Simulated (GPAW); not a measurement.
Crystal: W3N4.

```
CELL_PARAMETERS angstrom
4.12200 0.00000 0.00000
0.00000 4.12200 0.00000
0.00000 0.00000 4.12200
ATOMIC_POSITIONS crystal
W 0.50000 0.00000 0.50000
W 0.00000 0.50000 0.50000
W 0.50000 0.50000 0.00000
N 0.00000 0.00000 0.50000
N 0.00000 0.50000 0.00000
N 0.50000 0.00000 0.00000
N 0.50000 0.50000 0.50000
```

* Program: GPAW 26.7.0
* Task: relaxation of cell and atoms
* Functional: PBEsol
* Potentials or basis: PAW data sets generated in the run's folder for this functional
* Cutoff: 800 eV
* Basis: pw
* k mesh: 5 × 5 × 5
* Occupations: fermi-dirac, width 0.05 eV
* Spin: no spin polarisation

At the start: pressure 15.1 GPa; volume 10.01 Å³/atom.

Problem. How do energy, volume and symmetry change on relaxing?

Solution. Over 4 steps the energy falls by 18.8 meV/atom and the volume is 10.38 Å³/atom (+3.7 %); space group Pm-3m (No. 221, to 0.05 Å).

Step by step:
```tsv
step	energy change (eV)	largest force (eV/Å)	pressure (GPa)	volume (Å³)
1	0.0000	0.0000	15.08	70.04
2	-0.0370	0.0000	12.55	70.44
3	-0.1309	0.0000	0.48	72.56
4	-0.1317	0.0000	0.02	72.65
```

Final structure:
```
W N
1.0
     4.17260    0.00000    0.00000
     0.00000    4.17260    0.00000
     0.00000    0.00000    4.17260
W N
3 4
Direct
  0.50000 0.00000 0.50000
  0.00000 0.50000 0.50000
  0.50000 0.50000 0.00000
  0.00000 0.00000 0.50000
  0.00000 0.50000 0.00000
  0.50000 0.00000 0.00000
  0.50000 0.50000 0.50000
```

Caveat: the real-space grid changes only in steps as the cell moves.

Run time: the PBEsol cell relaxation behind this (7 atoms in its input) needed 2.3 min of wall time on one thread of Arm Neoverse V2. The host was shared with other jobs.
